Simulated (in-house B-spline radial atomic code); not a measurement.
# Bk²⁹⁺: binding energies from hole states

How much more does a second hole in Bk²⁹⁺ cost because of the first?

Program: in-house B-spline radial atomic code version 1. Level of theory: Dirac-Hartree-Fock, average of configuration, Fermi nucleus, basis-set limit. These are calculated values, not measurements, unless marked.

## Step 1: The system

| Property | Result |
| --- | --- |
| element | berkelium (Z = 97) |
| charge | +29 |
| electrons | 68 |
| configuration | [Xe] 4f14 |
| Hamiltonian | Dirac-Coulomb |
| nucleus | Fermi, rms radius 5.815 fm |

Outer shells as boxes (Hund's rule):

[Xe] 4f14
```
[Xe] core
4f [↑↓][↑↓][↑↓][↑↓][↑↓][↑↓][↑↓]
```

Settings, as recorded:

```ini
Z = 97
electrons = 68.0
configuration = [Xe] 4f14
hamiltonian = dirac
method = hf
spin_polarised = False
nucleus = fermi
rms_radius = 5.815319278795736
mass_number = 247
atomic_mass = 247.070305889
speed_of_light = 137.035999084
```

This reference run was done before. Its total energy is -31838.239000 hartree, and its levels are (the highest eight at most):

```
orbital  occupation  energy (eV)  <r> (bohr)
  4p3/2           4     -2057.14      0.3245
  4d3/2           4     -1760.54      0.3189
  4d5/2           6     -1701.14      0.3292
  4f5/2           6     -1314.55      0.3109
  4f7/2           8     -1298.36      0.3158
  5s1/2           2     -1138.43      0.5715
  5p1/2           2     -1051.79      0.5826
  5p3/2           4      -954.35      0.6387
```

Single holes known from earlier runs (ΔSCF): 1s 133282.2 eV, 3s 7408.77 eV, 3d5/2 4963.96 eV, 4p1/2 2374.73 eV, 4p3/2 2052.00 eV, 4d5/2 1695.99 eV, 4f5/2 1308.46 eV, 5p1/2 1050.98 eV.

## Step 2: The 3d5/2 and 4p3/2 holes

In configurations, a minus sign after the shell means j = l − 1/2 and a plus sign j = l + 1/2; the count of electrons follows.

Changes to the settings of step 1:

```diff
@@ -1,4 +1,4 @@
 Z = 97
-electrons = 68.0
-configuration = [Xe] 4f14
+electrons = 66.0
+configuration = 1s2 2s2 2p6 3s2 3p6 3d-4 3d+5 4s2 4p-2 4p+3 4d10 4f14 5s2 5p6
 hamiltonian = dirac
```

From the run's result record (rounded, not every field):

```text
{
  "status": "converged",
  "iterations": 9,
  "energy [hartree]": {"total": -31577.6540838, "kinetic": 39952.0751527, "nuclear": -80296.2165617, "coulomb": 9230.49882821, "exact_exchange": -464.011502989},
  "breit [hartree]": {"gaunt": 50.39976, "retardation": -5.241657, "frequency_dependence": -1.286389},
  "qed [hartree]": {"self_energy": 42.83242, "uehling": -11.63422, "wichmann_kroll": 0.6558617},
  "recoil [hartree]": 0.03949956,
  "total_with_corrections [hartree]": -31501.8888125,
  "orbitals [hartree, bohr; first row names the columns]": [
    ["name", "occ", "eps", "<r>"],
    ["1s1/2", 2.0, -4911.1146, 0.012602],
    ["2s1/2", 2.0, -975.26113, 0.051975],
    ["2p1/2", 2.0, -942.85646, 0.041806],
    ["2p3/2", 4.0, -758.65007, 0.052673],
    ["3s1/2", 2.0, -280.54923, 0.1351],
    ["3p1/2", 2.0, -266.03247, 0.12651],
    ["3p3/2", 4.0, -221.89627, 0.14588],
    ["3d3/2", 4.0, -199.6696, 0.12527],
    ["3d5/2", 5.0, -190.99122, 0.13151],
    ["4s1/2", 2.0, -99.545724, 0.28909],
    ["4p1/2", 2.0, -92.894409, 0.28609],
    ["4p3/2", 3.0, -80.669549, 0.32174],
    ["4d3/2", 4.0, -69.871545, 0.31346],
    ["4d5/2", 6.0, -67.443974, 0.32307],
    ["4f5/2", 6.0, -53.568586, 0.30237],
    ["4f7/2", 8.0, -52.823143, 0.30748],
    ["5s1/2", 2.0, -45.41822, 0.55923],
    ["5p1/2", 2.0, -42.202329, 0.56842],
    ["5p3/2", 4.0, -38.360608, 0.62095]
  ],
  "sum_r [bohr^k]": {"-1": 828.0212, "1": 17.0098, "2": 6.923577},
  "energy_minus_base [hartree]": 260.584916,
  "energy_minus_base_with_corrections [hartree]": 260.193373
}
```

Run time: 0.85 s. Hardware: 1 thread, shared host.

energy_minus_base is the energy less that of the reference run.

## Step 3: The 3s and 4d5/2 holes

Changes to the settings of step 2:

```diff
@@ -2,3 +2,3 @@
 electrons = 66.0
-configuration = 1s2 2s2 2p6 3s2 3p6 3d-4 3d+5 4s2 4p-2 4p+3 4d10 4f14 5s2 5p6
+configuration = 1s2 2s2 2p6 3s1 3p6 3d10 4s2 4p6 4d-4 4d+5 4f14 5s2 5p6
 hamiltonian = dirac
```

Result record:

```text
{
  "status": "converged",
  "iterations": 9,
  "energy [hartree]": {"total": -31500.8973328, "kinetic": 39722.8644758, "nuclear": -79993.6083199, "coulomb": 9231.406624, "exact_exchange": -461.56011278},
  "breit [hartree]": {"gaunt": 50.20005, "retardation": -5.241958, "frequency_dependence": -1.317072},
  "qed [hartree]": {"self_energy": 42.21305, "uehling": -11.45248, "wichmann_kroll": 0.6462865},
  "recoil [hartree]": 0.03875911,
  "total_with_corrections [hartree]": -31425.8106977,
  "orbitals [hartree, bohr; first row names the columns]": [
    ["name", "occ", "eps", "<r>"],
    ["1s1/2", 2.0, -4911.9542, 0.012602],
    ["2s1/2", 2.0, -974.92814, 0.052003],
    ["2p1/2", 2.0, -942.85691, 0.041794],
    ["2p3/2", 4.0, -758.67308, 0.052668],
    ["3s1/2", 1.0, -280.80874, 0.13547],
    ["3p1/2", 2.0, -265.45299, 0.12653],
    ["3p3/2", 4.0, -221.61713, 0.14579],
    ["3d3/2", 4.0, -199.37443, 0.12533],
    ["3d5/2", 6.0, -190.72555, 0.13107],
    ["4s1/2", 2.0, -99.584112, 0.28907],
    ["4p1/2", 2.0, -92.90719, 0.28619],
    ["4p3/2", 4.0, -80.519595, 0.32059],
    ["4d3/2", 4.0, -69.866573, 0.31357],
    ["4d5/2", 5.0, -67.577295, 0.32339],
    ["4f5/2", 6.0, -53.545308, 0.30256],
    ["4f7/2", 8.0, -52.813567, 0.30718],
    ["5s1/2", 2.0, -45.39468, 0.55939],
    ["5p1/2", 2.0, -42.1948, 0.5685],
    ["5p3/2", 4.0, -38.368149, 0.62211]
  ],
  "sum_r [bohr^k]": {"-1": 824.8976, "1": 17.00403, "2": 6.919815},
  "energy_minus_base [hartree]": 337.341667,
  "energy_minus_base_with_corrections [hartree]": 336.271487
}
```

It took 0.84 s on 1 thread, shared host.

## Step 4: The 4p1/2 and 4f5/2 holes

Changes to the settings of step 3:

```diff
@@ -2,3 +2,3 @@
 electrons = 66.0
-configuration = 1s2 2s2 2p6 3s1 3p6 3d10 4s2 4p6 4d-4 4d+5 4f14 5s2 5p6
+configuration = 1s2 2s2 2p6 3s2 3p6 3d10 4s2 4p-1 4p+4 4d10 4f-5 4f+8 5s2 5p6
 hamiltonian = dirac
```

Result record:

```text
{
  "status": "converged",
  "iterations": 9,
  "energy [hartree]": {"total": -31700.479605, "kinetic": 40031.6380877, "nuclear": -80569.5203921, "coulomb": 9307.12313936, "exact_exchange": -469.720439997},
  "breit [hartree]": {"gaunt": 50.59949, "retardation": -5.290024, "frequency_dependence": -1.313213},
  "qed [hartree]": {"self_energy": 42.82157, "uehling": -11.6192, "wichmann_kroll": 0.6549226},
  "recoil [hartree]": 0.03943537,
  "total_with_corrections [hartree]": -31624.5866198,
  "orbitals [hartree, bohr; first row names the columns]": [
    ["name", "occ", "eps", "<r>"],
    ["1s1/2", 2.0, -4908.0301, 0.012602],
    ["2s1/2", 2.0, -972.15346, 0.051992],
    ["2p1/2", 2.0, -939.48948, 0.041823],
    ["2p3/2", 4.0, -755.68938, 0.052706],
    ["3s1/2", 2.0, -278.9497, 0.1354],
    ["3p1/2", 2.0, -263.9872, 0.127],
    ["3p3/2", 4.0, -220.63412, 0.14618],
    ["3d3/2", 4.0, -197.55023, 0.12578],
    ["3d5/2", 6.0, -189.17307, 0.13147],
    ["4s1/2", 2.0, -99.128145, 0.29018],
    ["4p1/2", 1.0, -92.552508, 0.28834],
    ["4p3/2", 4.0, -80.327252, 0.32165],
    ["4d3/2", 4.0, -69.16219, 0.31557],
    ["4d5/2", 6.0, -67.287067, 0.32501],
    ["4f5/2", 5.0, -53.141884, 0.30487],
    ["4f7/2", 8.0, -52.652265, 0.30931],
    ["5s1/2", 2.0, -45.321063, 0.56028],
    ["5p1/2", 2.0, -42.038325, 0.56944],
    ["5p3/2", 4.0, -38.297097, 0.62324]
  ],
  "sum_r [bohr^k]": {"-1": 830.8385, "1": 16.94401, "2": 6.914281},
  "energy_minus_base [hartree]": 137.759395,
  "energy_minus_base_with_corrections [hartree]": 137.495565
}
```

Wall time 0.84 s (1 thread, shared host).

## Step 5: The 4d5/2 and 5p1/2 holes

Changes to the settings of step 4:

```diff
@@ -2,3 +2,3 @@
 electrons = 66.0
-configuration = 1s2 2s2 2p6 3s2 3p6 3d10 4s2 4p-1 4p+4 4d10 4f-5 4f+8 5s2 5p6
+configuration = 1s2 2s2 2p6 3s2 3p6 3d10 4s2 4p6 4d-4 4d+5 4f14 5s2 5p-1 5p+4
 hamiltonian = dirac
```

Result record:

```text
{
  "status": "converged",
  "iterations": 9,
  "energy [hartree]": {"total": -31735.5966542, "kinetic": 40093.4623907, "nuclear": -80727.4069278, "coulomb": 9371.91362453, "exact_exchange": -473.565741606},
  "breit [hartree]": {"gaunt": 50.73834, "retardation": -5.298591, "frequency_dependence": -1.306689},
  "qed [hartree]": {"self_energy": 42.83211, "uehling": -11.62486, "wichmann_kroll": 0.6553234},
  "recoil [hartree]": 0.0393416,
  "total_with_corrections [hartree]": -31659.5616781,
  "orbitals [hartree, bohr; first row names the columns]": [
    ["name", "occ", "eps", "<r>"],
    ["1s1/2", 2.0, -4906.5552, 0.012602],
    ["2s1/2", 2.0, -970.91109, 0.051993],
    ["2p1/2", 2.0, -938.31209, 0.04182],
    ["2p3/2", 4.0, -754.41902, 0.052706],
    ["3s1/2", 2.0, -277.70219, 0.13543],
    ["3p1/2", 2.0, -262.86494, 0.12692],
    ["3p3/2", 4.0, -219.37016, 0.14622],
    ["3d3/2", 4.0, -196.40873, 0.12587],
    ["3d5/2", 6.0, -187.8596, 0.13165],
    ["4s1/2", 2.0, -98.433956, 0.29089],
    ["4p1/2", 2.0, -91.581248, 0.28857],
    ["4p3/2", 4.0, -79.46822, 0.32289],
    ["4d3/2", 4.0, -68.717258, 0.31659],
    ["4d5/2", 5.0, -66.500985, 0.32665],
    ["4f5/2", 6.0, -52.370951, 0.30736],
    ["4f7/2", 8.0, -51.681011, 0.31212],
    ["5s1/2", 2.0, -44.883639, 0.56337],
    ["5p1/2", 1.0, -41.848111, 0.57258],
    ["5p3/2", 4.0, -38.010533, 0.62705]
  ],
  "sum_r [bohr^k]": {"-1": 832.4662, "1": 16.72537, "2": 6.706819},
  "energy_minus_base [hartree]": 102.642346,
  "energy_minus_base_with_corrections [hartree]": 102.520507
}
```

Run time: 0.85 s. Hardware: 1 thread, shared host.

## Step 6: The 1s and 1s holes

Changes to the settings of step 5:

```diff
@@ -2,3 +2,3 @@
 electrons = 66.0
-configuration = 1s2 2s2 2p6 3s2 3p6 3d10 4s2 4p6 4d-4 4d+5 4f14 5s2 5p-1 5p+4
+configuration = 2s2 2p6 3s2 3p6 3d10 4s2 4p6 4d10 4f14 5s2 5p6
 hamiltonian = dirac
```

Result record:

```text
{
  "status": "converged",
  "iterations": 9,
  "energy [hartree]": {"total": -21972.2850182, "kinetic": 26323.0212102, "nuclear": -56597.5284835, "coulomb": 8699.35610189, "exact_exchange": -397.133846883},
  "breit [hartree]": {"gaunt": 17.54862, "retardation": -1.788543, "frequency_dependence": -0.09042953},
  "qed [hartree]": {"self_energy": 11.3402, "uehling": -2.581758, "wichmann_kroll": 0.1452687},
  "recoil [hartree]": 0.03284253,
  "total_with_corrections [hartree]": -21947.6788156,
  "orbitals [hartree, bohr; first row names the columns]": [
    ["name", "occ", "eps", "<r>"],
    ["2s1/2", 2.0, -1005.5397, 0.051135],
    ["2p1/2", 2.0, -985.05794, 0.040684],
    ["2p3/2", 4.0, -786.93818, 0.051624],
    ["3s1/2", 2.0, -288.20284, 0.1328],
    ["3p1/2", 2.0, -275.76367, 0.12347],
    ["3p3/2", 4.0, -228.72399, 0.14286],
    ["3d3/2", 4.0, -205.52443, 0.12258],
    ["3d5/2", 6.0, -196.17358, 0.12832],
    ["4s1/2", 2.0, -101.5876, 0.28486],
    ["4p1/2", 2.0, -95.242074, 0.28034],
    ["4p3/2", 4.0, -82.201557, 0.31523],
    ["4d3/2", 4.0, -71.030929, 0.30838],
    ["4d5/2", 6.0, -68.58766, 0.31869],
    ["4f5/2", 6.0, -53.826461, 0.29928],
    ["4f7/2", 8.0, -53.149458, 0.30412],
    ["5s1/2", 2.0, -45.942653, 0.55295],
    ["5p1/2", 2.0, -42.838915, 0.55998],
    ["5p3/2", 4.0, -38.828408, 0.61472]
  ],
  "sum_r [bohr^k]": {"-1": 583.5303, "1": 17.18472, "2": 6.872329},
  "energy_minus_base [hartree]": 9865.95398,
  "energy_minus_base_with_corrections [hartree]": 9814.40337
}
```

Run time: 0.77 s. Hardware: 1 thread, shared host.

## Step 7: Binding energies

| two holes | ΔSCF (eV) | less the two single holes (eV) |
| --- | --- | --- |
| 3d5/2 and 4p3/2 | 7090.88 | 74.92 |
| 3s and 4d5/2 | 9179.53 | 74.78 |
| 4p1/2 and 4f5/2 | 3748.62 | 65.43 |
| 4d5/2 and 5p1/2 | 2793.04 | 46.07 |
| 1s and 1s | 268466.3 | 1901.83 |

What this shows: Two holes cost more than the sum of each, because the second electron leaves a more charged ion. The excess runs from 46.1 eV (4d5/2 and 5p1/2) to 1901.8 eV (1s and 1s); it tends to be largest where both holes are compact. Values are for the free ion, measured from the vacuum level.
